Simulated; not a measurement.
# S on a two-dimensional sheet of SnO: a line through a two-coordinate scan, part 2 of 4

Aim: follow the energy of S on a two-dimensional sheet of SnO (4 atoms of substrate and one adsorbate in a 1 × 1 cell) along one coordinate, height of S5 above the plane of Sn4, with the other held at position of S5 along the first surface vector, from above Sn4 = 1.27 Å.

DFT PBE+D3(BJ), scalar-relativistic, plane waves, PAW.

### 5 Point (1.27 Å, 2.59 Å)

input.yaml

```yaml
crystal:
  lattice:
    - [3.82015263, 0.0002954461, 0.0]
    - [-0.0003145178, 3.8201526285, 0.0]
    - [0.0, 0.0, 19.3630377374]
  atoms:
    - { symbol: Sn, position: [0.9999452828, 0.9999452828, 0.2065791563] }
    - { symbol: O, position: [0.9999460977, 0.4999460977, 0.2675984491] }
    - { symbol: O, position: [0.4999460977, 0.9999460977, 0.2675984491] }
    - { symbol: Sn, position: [0.4999452828, 0.4999452828, 0.3286177419] }
    - { symbol: S, position: [0.8332786162, 0.4999452828, 0.4623777456], spin: 2.0 }
basis:
  ecutwfc: 420
kpoints:
  mp_grid: { grid: [7, 7, 1] }
hamiltonian:
  xc: pbe
  pseudopotentials: { kind: paw, paw: { folder: soft_1 } }
  dispersion: d3bj
scf:
  occupations: { method: gaussian, width: 0.05 }
output:
  forces: true
  eigenvalues: true
  populations: true
magnetization:
  spin_polarized: true
efield:
  axis: 3
  dipole_correction: true
  ramp_width: 0.04
```

Started as:

```
> dft run input.yaml --threads 1 --pin off --max-ram 3072MiB --backend cpu --events-out ev --progress --plain --runs-dir out
```

Standard output:

```text
Warning: the atoms were moved onto the symmetric positions of the space group found under crystal.symmetry.tolerance 1.0e-5 (fractional; no operation is sought that the atoms, as they stand in a round, miss by more than twice it, and no atom is moved by as much as it), and the run uses the moved positions. Before a round's move an operation carried an atom to 3.74e-6 Å from where it should land, the largest such distance. Atom 1 (counting from 0) moved farthest, by 1.87e-6 Å; the longest move in fractions of the cell, of whichever atom, is 0.04 of the tolerance, in 1 round. To run the atoms as typed, lower crystal.symmetry.tolerance until the operations that they miss are no longer found, or set crystal.symmetry.detect: false (a key that needs symmetry detection or time reversal refuses this as the deck is read). The positions used, in the order of the run's atom list: position: [0.9999452828, 0.9999456087599999, 0.2065791563]; position: [0.9999460977, 0.49994560876, 0.2675984491]; position: [0.4999460977, 0.9999456087599999, 0.2675984491]; position: [0.4999452828, 0.49994560876, 0.3286177419]; position: [0.8332786162, 0.49994560876, 0.4623777456]; The lattice was moved too: crystal.lattice misses the space group found at crystal.symmetry.tolerance 1.0e-5 in a digit that the deck types, which is why this is a warning: making the lattice exact moves one of its numbers by a whole unit of that number's last typed decimal, or more. The operation that it misses by the most changes a squared length by the fraction 9.98e-6. The run uses the lattice that is a stretch of the typed one, with no rotation, onto the one that keeps every operation to a double's rounding (on a very oblique basis the stretch itself rounds by more); the deck's lattice vector that moved farthest moved by 9.54e-6 Å. To run the lattice as typed, set crystal.symmetry.tolerance under 9.98e-6, the least fraction by which an operation that the lattice misses changes a squared length (the same key also sets how far an atom may lie from its image, so lowering it can lose operations that the atoms keep only within it), or set crystal.symmetry.detect: false, as for the atoms. crystal.lattice made exact, in Å and degrees: [[3.820152629250607, 0.0003049819500000203, 0.0], [-0.0003049819500018237, 3.8201526292731964, 0.0], [0.0, 0.0, 19.3630377374]]. Pasted over the deck's crystal.lattice, beside positions in fractional coordinates, it runs the same cell (given as lengths and angles, that cell in the form's own orientation, a rigid turn of the misfit's size from the one run here, for which a checkpoint.post_process_only pass over this run's state can be refused: where this run relaxes nothing, give such a pass this deck's own crystal.lattice, as typed; behind a relaxation, as crystal.lattice, the state's own cell, identity.cell in its checkpoint.json), and a matrix so pasted ends this notice, except on a very skew basis of the lattice, where the rounding of the pasted numbers themselves can read as a misfit: the cell is then moved again, and that move is told again. The lattice as run is in this notice's lattice.as_run_ang field (Run.prep()["deck_notices"] in Python, the deck_notice line of an events file, deck_notices of dft run --dry-run=json, or deck_notices in record.json in the deck's checkpoint.write directory).
Warning: RAYON_NUM_THREADS=1 ignored (pool sized by the plan → 1); use --threads N
Engine: dft, x86_64-unknown-linux-gnu
Pseudopotentials: kind: paw
Pseudopotential: Sn, paw, valence charge 14, recommended cutoff 420 eV (normal), <dir>
Pseudopotential: O, paw, valence charge 6, recommended cutoff 420 eV (normal), <dir>
Pseudopotential: S, paw, valence charge 6, recommended cutoff 420 eV (normal), <dir>
Functional definition: PBE
  parameter kappa = 0.804
  parameter beta = 0.06672455060314922
  exchange = pbe_x(kappa = kappa, mu = beta*pi^2/3)
  correlation = pbe_c(beta = beta)
Crystal: 5 atoms, lattice volume = 282.576 Å³
Basis set: ecut = 420 eV, 5545 PW (Γ), exchange–correlation on 54×54×270 points (8 copies of the dense FFT grid, shifted against one another)
Bands: 29, of which v1, the nominal top of the filled ones, is band 23 counted from 1 (22 counted from 0)
Symmetry: 2 space group operations
k-points: 16 of 49 (time reversal used)
Non-local potential: Sn, projectors of the file, l = 0: 2, l = 1: 2, l = 2: 2, l = 3: 1
Non-local potential: O, projectors of the file, l = 0: 2, l = 1: 2, l = 2: 1
Non-local potential: S, projectors of the file, l = 0: 2, l = 1: 2, l = 2: 1
PAW form: soft (Blöchl's): semilocal exchange-correlation on the pseudo side does not see the compensation charge
PAW one-centre angular grid: Sn, 590 points (default); XC on 64 Gauss nodes
PAW one-centre angular grid: O, 110 points (default); XC on 64 Gauss nodes
PAW one-centre angular grid: S, 110 points (default); XC on 64 Gauss nodes
Initial density: superposition of atomic densities (neutral atoms: chi_scale 0, normalization atom)
Starting moments: Σ|m| = 2 μB on 1 of 5 sites
Initial wavefunctions: pseudopotential atomic-orbital guess
Functional: x = pbe(κ = 0.804, μ = 0.2195149727645171), c = pbe(β = 0.06672455060314922)
SCF iter   1: F=—  HF=-14087.997977 eV  |F-HF|=—  |Δ(HF+E_count)|=         —  Δρ=3.55e-2 (↑3.55e-2 ↓3.36e-2)  dr2=1.53e1  dr2_m=6.89e-2  M=1.700 μB ∫|m|=1.723 μB  β_m=0.30  ethr=3.10e-3  p=0.000 e·Å  D=2.37e-6 V/Å  ΔV_dip=-0.00 eV  dr2_dipole=8.73e-2  V_vac-E_F(+/−)=6.33/6.33 eV  ⟨swp⟩=8.0  Hψ=4600  notcnv=0
efield: sawtooth ramp at fractional position 0.8145 (placed from the atoms, in the widest stretch of the axis that holds none; the zero of the levels goes with the place), width 0.0400; the density the first Hamiltonian is built on has a dipole p = 0.000 e·Å; the dipole correction subtracts the counter field D = 2.37e-6 V/Å, which shifts the + side's vacuum level by -0.00 eV against the − side's; the planar-averaged density in the ramp window peaks in size at 1.7e-6 e/Å³
preconditioner: auto → LDOS  [metal: Δε(μ)=0.038 eV  Ē_g=16.839 eV  σ=0.050 eV  W_gap=0.40  n_scr=40 (ndim 8)  ℏωp=15.0 eV  f_vac=0.568  D(μ)=2.05/eV (n_scr^D=6)]
spin=Collinear: LDOS preconditioning applied to the charge; magnetization (m = ρ↑ − ρ↓) channel mixes plain (no charge-response kernel on spin).
SCF iter   2: F=—  HF=-14085.307039 eV  |F-HF|=—  |Δ(HF+E_count)|=    2.69e0  Δρ=1.78e-2 (↑1.78e-2 ↓1.67e-2)  dr2=4.55e0  dr2_m=4.16e-2  M=1.656 μB ∫|m|=1.684 μB  β_m=0.30  ethr=3.10e-3  p=-0.214 e·Å  D=-1.37e-1 V/Å  ΔV_dip=2.65 eV  dr2_dipole=4.11e-2  V_vac-E_F(+/−)=6.33/3.68 eV  ⟨swp⟩=3.1  Hψ=2008  notcnv=0  defer=53  κ⁻¹=1.0e0(r=1)
SCF iter   3: F=—  HF=-14084.585134 eV  |F-HF|=—  |Δ(HF+E_count)|=   7.22e-1  Δρ=8.85e-3 (↑8.72e-3 ↓8.85e-3)  dr2=1.52e0  dr2_m=2.56e-2  M=1.613 μB ∫|m|=1.644 μB  β_m=0.30  ethr=3.10e-3  p=-0.289 e·Å  D=-1.85e-1 V/Å  ΔV_dip=3.58 eV  dr2_dipole=1.65e-1  V_vac-E_F(+/−)=6.32/2.74 eV  ⟨swp⟩=2.9  Hψ=1661  notcnv=0  defer=51  κ⁻¹=1.9e-2(r=2)
SCF iter   4: F=—  HF=-14084.302469 eV  |F-HF|=—  |Δ(HF+E_count)|=   2.83e-1  Δρ=5.56e-3 (↑5.37e-3 ↓5.56e-3)  dr2=3.08e-1  dr2_m=2.42e-2  M=1.484 μB ∫|m|=1.521 μB  β_m=0.30  ethr=3.10e-3  p=-0.139 e·Å  D=-8.92e-2 V/Å  ΔV_dip=1.73 eV  dr2_dipole=3.70e-2  V_vac-E_F(+/−)=6.24/4.52 eV  ⟨swp⟩=3.8  Hψ=2238  notcnv=0  defer=51  κ⁻¹=3.6e-3(r=3)
SCF iter   5: F=—  HF=-14084.266479 eV  |F-HF|=—  |Δ(HF+E_count)|=   3.60e-2  Δρ=3.96e-3 (↑2.88e-3 ↓3.96e-3)  dr2=9.72e-2  dr2_m=1.47e-2  M=1.467 μB ∫|m|=1.504 μB  β_m=0.30  ethr=6.69e-4  p=-0.196 e·Å  D=-1.26e-1 V/Å  ΔV_dip=2.44 eV  dr2_dipole=1.66e-3  V_vac-E_F(+/−)=6.24/3.80 eV  ⟨swp⟩=3.4  Hψ=1571  notcnv=0  defer=51  κ⁻¹=2.0e-3(r=4)
SCF iter   6: F=—  HF=-14084.273633 eV  |F-HF|=—  |Δ(HF+E_count)|=   7.15e-3  Δρ=2.81e-3 (↑2.09e-3 ↓2.81e-3)  dr2=5.53e-2  dr2_m=8.94e-3  M=1.451 μB ∫|m|=1.488 μB  β_m=0.30  ethr=2.11e-4  p=-0.179 e·Å  D=-1.15e-1 V/Å  ΔV_dip=2.22 eV  dr2_dipole=1.11e-2  V_vac-E_F(+/−)=6.24/4.02 eV  ⟨swp⟩=2.9  Hψ=1476  notcnv=0  defer=51  κ⁻¹=3.3e-4(r=5)
SCF iter   7: F=—  HF=-14084.272808 eV  |F-HF|=—  |Δ(HF+E_count)|=   8.26e-4  Δρ=1.72e-3 (↑1.33e-3 ↓1.72e-3)  dr2=1.83e-2  dr2_m=4.52e-3  M=1.459 μB ∫|m|=1.496 μB  β_m=1.00  ethr=1.20e-4  p=-0.179 e·Å  D=-1.15e-1 V/Å  ΔV_dip=2.22 eV  dr2_dipole=8.04e-3  V_vac-E_F(+/−)=6.27/4.05 eV  ⟨swp⟩=2.6  Hψ=1321  notcnv=0  defer=50  κ⁻¹=4.2e-5(r=6)
SCF iter   8: F=—  HF=-14084.278156 eV  |F-HF|=—  |Δ(HF+E_count)|=   5.35e-3  Δρ=1.08e-3 (↑6.46e-4 ↓1.08e-3)  dr2=1.73e-2  dr2_m=9.83e-4  M=1.400 μB ∫|m|=1.437 μB  β_m=0.30  ethr=3.97e-5  p=-0.189 e·Å  D=-1.21e-1 V/Å  ΔV_dip=2.34 eV  dr2_dipole=6.25e-3  V_vac-E_F(+/−)=6.29/3.95 eV  ⟨swp⟩=2.1  Hψ=1348  notcnv=0  defer=50  κ⁻¹=2.2e-5(r=7)
SCF iter   9: F=—  HF=-14084.281168 eV  |F-HF|=—  |Δ(HF+E_count)|=   3.01e-3  Δρ=1.37e-3 (↑6.81e-4 ↓1.37e-3)  dr2=3.87e-2  dr2_m=1.37e-3  M=1.357 μB ∫|m|=1.395 μB  β_m=1.20  ethr=3.77e-5  p=-0.188 e·Å  D=-1.20e-1 V/Å  ΔV_dip=2.33 eV  dr2_dipole=1.14e-2  V_vac-E_F(+/−)=6.28/3.95 eV  ⟨swp⟩=1.1  Hψ=953  notcnv=0  defer=50
Mixer restart at iter 9: flushing history
spin-set hold released at iteration 9 (site moments contracting): the magnetisation degrees of freedom join the quasi-Newton model from the next iteration; the mixer history was flushed
SCF iter  10: F=—  HF=-14084.283153 eV  |F-HF|=—  |Δ(HF+E_count)|=   1.98e-3  Δρ=1.29e-3 (↑7.76e-4 ↓1.29e-3)  dr2=5.59e-2  dr2_m=6.92e-4  M=1.282 μB ∫|m|=1.320 μB  β_m=0.65  ethr=3.77e-5  p=-0.192 e·Å  D=-1.23e-1 V/Å  ΔV_dip=2.39 eV  dr2_dipole=1.46e-2  V_vac-E_F(+/−)=6.29/3.91 eV  ⟨swp⟩=1.5  Hψ=941  notcnv=0  defer=50
density mixer auto → msr1: a metal under ldos (density of states about μ 0.63 of a free-electron gas's, 40 screened modes)
SCF iter  11: F=—  HF=-14084.280439 eV  |F-HF|=—  |Δ(HF+E_count)|=   2.71e-3  Δρ=8.86e-4 (↑5.26e-4 ↓8.86e-4)  dr2=2.67e-2  dr2_m=3.74e-4  M=1.337 μB ∫|m|=1.374 μB  β_m=0.82  ethr=3.77e-5  p=-0.196 e·Å  D=-1.26e-1 V/Å  ΔV_dip=2.43 eV  dr2_dipole=6.41e-3  V_vac-E_F(+/−)=6.30/3.87 eV  ⟨swp⟩=1.2  Hψ=980  notcnv=0  defer=50
SCF iter  12: F=—  HF=-14084.278203 eV  |F-HF|=—  |Δ(HF+E_count)|=   2.24e-3  Δρ=5.14e-4 (↑2.70e-4 ↓5.14e-4)  dr2=2.69e-3  dr2_m=2.96e-4  M=1.419 μB ∫|m|=1.456 μB  β_m=0.81  ethr=3.77e-5  p=-0.199 e·Å  D=-1.27e-1 V/Å  ΔV_dip=2.46 eV  dr2_dipole=8.27e-4  V_vac-E_F(+/−)=6.33/3.86 eV  ⟨swp⟩=1.3  Hψ=926  notcnv=0  defer=50
SCF iter  13: F=—  HF=-14084.278314 eV  |F-HF|=—  |Δ(HF+E_count)|=   1.11e-4  Δρ=1.19e-4 (↑1.02e-4 ↓1.19e-4)  dr2=1.78e-4  dr2_m=1.71e-5  M=1.404 μB ∫|m|=1.440 μB  β_m=0.84  ethr=5.85e-6  p=-0.203 e·Å  D=-1.30e-1 V/Å  ΔV_dip=2.52 eV  dr2_dipole=6.34e-5  V_vac-E_F(+/−)=6.35/3.83 eV  ⟨swp⟩=2.0  Hψ=1243  notcnv=0  defer=50
SCF iter  14: F=—  HF=-14084.278356 eV  |F-HF|=—  |Δ(HF+E_count)|=   4.15e-5  Δρ=5.72e-5 (↑5.72e-5 ↓5.72e-5)  dr2=2.73e-5  dr2_m=4.25e-6  M=1.406 μB ∫|m|=1.441 μB  β_m=0.80  ethr=3.86e-7  p=-0.205 e·Å  D=-1.32e-1 V/Å  ΔV_dip=2.55 eV  dr2_dipole=5.83e-6  V_vac-E_F(+/−)=6.35/3.81 eV  ⟨swp⟩=2.1  Hψ=1291  notcnv=0  defer=50
SCF iter  15: F=—  HF=-14084.278250 eV  |F-HF|=—  |Δ(HF+E_count)|=   1.05e-4  Δρ=3.64e-5 (↑2.20e-5 ↓3.64e-5)  dr2=8.19e-6  dr2_m=1.62e-6  M=1.405 μB ∫|m|=1.440 μB  β_m=0.89  ethr=5.94e-8  p=-0.205 e·Å  D=-1.31e-1 V/Å  ΔV_dip=2.54 eV  dr2_dipole=6.77e-7  V_vac-E_F(+/−)=6.35/3.81 eV  ⟨swp⟩=2.4  Hψ=1492  notcnv=0  defer=50
SCF iter  16: F=—  HF=-14084.278253 eV  |F-HF|=—  |Δ(HF+E_count)|=   2.36e-6  Δρ=1.34e-5 (↑9.00e-6 ↓1.34e-5)  dr2=1.71e-6  dr2_m=2.04e-7  M=1.404 μB ∫|m|=1.440 μB  β_m=0.85  ethr=1.78e-8  p=-0.205 e·Å  D=-1.31e-1 V/Å  ΔV_dip=2.54 eV  dr2_dipole=3.44e-7  V_vac-E_F(+/−)=6.35/3.81 eV  ⟨swp⟩=2.0  Hψ=1229  notcnv=0  defer=50
SCF iter  17: F=—  HF=-14084.278253 eV  |F-HF|=—  |Δ(HF+E_count)|=   1.51e-7  Δρ=3.81e-6 (↑3.81e-6 ↓3.22e-6)  dr2=1.27e-7  dr2_m=1.43e-8  M=1.404 μB ∫|m|=1.439 μB  β_m=0.79  ethr=3.71e-9  p=-0.205 e·Å  D=-1.31e-1 V/Å  ΔV_dip=2.54 eV  dr2_dipole=2.19e-8  V_vac-E_F(+/−)=6.35/3.81 eV  ⟨swp⟩=3.0  Hψ=1704  notcnv=0  defer=50
SCF iter  18: F=—  HF=-14084.278253 eV  |F-HF|=—  |Δ(HF+E_count)|=   2.66e-8  Δρ=1.22e-6 (↑9.91e-7 ↓1.22e-6)  dr2=7.90e-9  dr2_m=1.93e-9  M=1.404 μB ∫|m|=1.439 μB  β_m=0.76  ethr=2.17e-10  p=-0.205 e·Å  D=-1.31e-1 V/Å  ΔV_dip=2.54 eV  dr2_dipole=1.79e-12  V_vac-E_F(+/−)=6.35/3.81 eV  ⟨swp⟩=14.8  Hψ=4698  notcnv=0
SCF iter  19: F=-14084.278253 eV  HF=-14084.278253 eV  |F-HF|=2.99e-9  |Δ(HF+E_count)|=   1.29e-8  Δρ=5.08e-7 (↑5.08e-7 ↓4.40e-7)  dr2=1.28e-9  dr2_m=3.33e-10  M=1.404 μB ∫|m|=1.439 μB  ethr=1.72e-11  p=-0.205 e·Å  D=-1.31e-1 V/Å  ΔV_dip=2.54 eV  dr2_dipole=2.12e-12  V_vac-E_F(+/−)=6.35/3.81 eV  ⟨swp⟩=4.9  Hψ=2968  notcnv=0
SCF 1 converged in 19 iterations: F = -14084.278253 eV  dr2 = 1.28e-9
SCF converged after 19 iterations
Magnetization: 1.4037 μB (23.7019 up, 22.2981 down)
Absolute magnetization: 1.4357 μB (∫|ρ↑−ρ↓|, with the PAW one-centre terms)
Spin contamination: 0.0147 ħ² per cell (⟨S²⟩ above its minimum at these occupations)
Per-site moments (μB) at R_I (Å): [(0.0013853344737248102, 0.9264612710428405), (0.05933686868002934, 0.9264612710428404), (0.03622931676396987, 0.9264612710428405), (0.058051279023731986, 0.9264612710428404), (0.9536866060884375, 1.1905186900023588)]
Free energy (F): -14084.278253 eV
Harris-Foulkes:  -14084.278253 eV  (|F-HF|=2.99e-9)
Internal energy: -14084.274745 eV  (E = F + TS)
E sigma→0 (E₀):  -14084.276499 eV
Entropy (-TS):   -0.003508 eV (-0.702 meV/atom)
Fermi energy:    -0.630560 eV
Dipole field:    D = -0.131123 V/Å  (p = -0.204763 e·Å, saw-weighted, corrected)
Work function:   Φ+ = 6.3531 eV   Φ− = 3.8141 eV
Levels:          The Fermi level and band energies are counted from a zero that moves with the ramp; work functions are not
--- Per-component energies (eV) ---
  E_band       = -643.735510
  E_kinetic    = 770.634115
  E_local      = -25132.558457  (includes V_loc(G=0)·N_el)
  E_nonlocal   = 429.412635
  E_hartree    = 12227.587482
  E_xc         = -479.145311
  E_vxc        = -419.367811  (∫ρ·V_xc dr)
  E_paw        = -9672.132928  (= ΣΔE_a)
  E_vpaw       = -742.218441  (= ΣTr[D̂ρ^β])
  E_aug_tail   = 0.002090  (compensation charges beyond the density's cutoff)
  E_efield     = 0.013425  (sawtooth field / dipole correction)
  E_vefield    = -4.816949  (∫n·V_field dr)
  E_ewald      = 7772.676303
  E_disp       = -0.764098  (pairwise vdW)
  E_smearing   = -0.003508  (= −TS)
  E_closure    = 0.000000  (closes the sum)
  Σ components = -14084.278253   (vs F -14084.278253, Δ=0.00e0)
--- Forces (eV/Å), atoms counted from 1 ---
  atom   1  Sn    -0.01242012    -0.00000099     0.13673209
  atom   2  O     -0.12510709    -0.00000999    -0.15786994
  atom   3  O      0.04006996     0.00000320     0.15732032
  atom   4  Sn     0.26440771     0.00002111     1.21659326
  atom   5  S     -0.16695011    -0.00001333    -1.35276982
  max |Σ_I F_I| component: 5.90e-6 eV/Å
--- Band table (eV; the first three rows and the last of 32) ---
  k-point 0 ↑: bands = ["-22.7865", "-22.4282", "-22.4020", "-22.3795", "-22.3735", "-22.3494", "-22.3362", "-22.3058", "-22.3032", "-22.2978", "-20.8588", "-18.3765", "-12.4832", "-9.0002", "-6.8411", "-6.8368", "-5.8800", "-4.2874", "-3.8837", "-3.8721", "-2.9252", "-1.2995", "-1.1844", "-1.0179", "1.0246", "2.2606", "3.2008", "3.5755", "3.6062"]
  k-point 1 ↑: bands = ["-22.7777", "-22.4291", "-22.4059", "-22.3832", "-22.3756", "-22.3640", "-22.3418", "-22.3337", "-22.2985", "-22.2921", "-20.6977", "-18.4710", "-12.4433", "-8.9583", "-6.8279", "-6.7153", "-6.1413", "-4.4999", "-4.0598", "-3.9091", "-2.8471", "-1.5573", "-1.2664", "-0.8500", "1.4329", "2.5977", "2.8526", "3.4830", "3.7867"]
  k-point 2 ↑: bands = ["-22.7532", "-22.5243", "-22.3995", "-22.3896", "-22.3811", "-22.3741", "-22.3328", "-22.3270", "-22.3011", "-22.2854", "-20.2895", "-18.7550", "-12.3505", "-8.8068", "-6.9195", "-6.6469", "-6.3540", "-4.8957", "-4.5274", "-3.8493", "-2.7482", "-2.2380", "-1.1932", "-0.5946", "1.7326", "2.2507", "2.9983", "3.7025", "4.1428"]
  k-point 15 ↓: bands = ["-22.7084", "-22.6755", "-22.3792", "-22.3611", "-22.3468", "-22.3361", "-22.2876", "-22.2718", "-22.2671", "-22.2653", "-19.2709", "-19.0938", "-10.9093", "-9.5258", "-9.3652", "-6.1309", "-5.8883", "-3.4409", "-3.3856", "-3.1884", "-2.8283", "-1.4668", "-1.3992", "-0.1380", "1.2053", "1.6274", "3.2726", "4.0225", "4.8783"]
--- Löwdin populations: 5 sites ---
  site symbol       q [e]    m [muB]
     0     Sn     13.1611     0.0127
     1      O      6.7658     0.0597
     2      O      6.7563     0.0344
     3     Sn     12.9840     0.1133
     4      S      6.1814     1.1804
  spilling = 0.003294 (of n_electrons = 46.000000)
```

Wall time 59 s (1 thread of Intel Xeon Platinum 8175M at 2.50GHz (Skylake/Cascade Lake), shared host); peak memory 0.58 GiB.

This gives work function 6.35 eV (top face), 3.81 eV (bottom face); dipole along +c -0.205 e·Å per cell.

(Continued in part 3 of 4.)
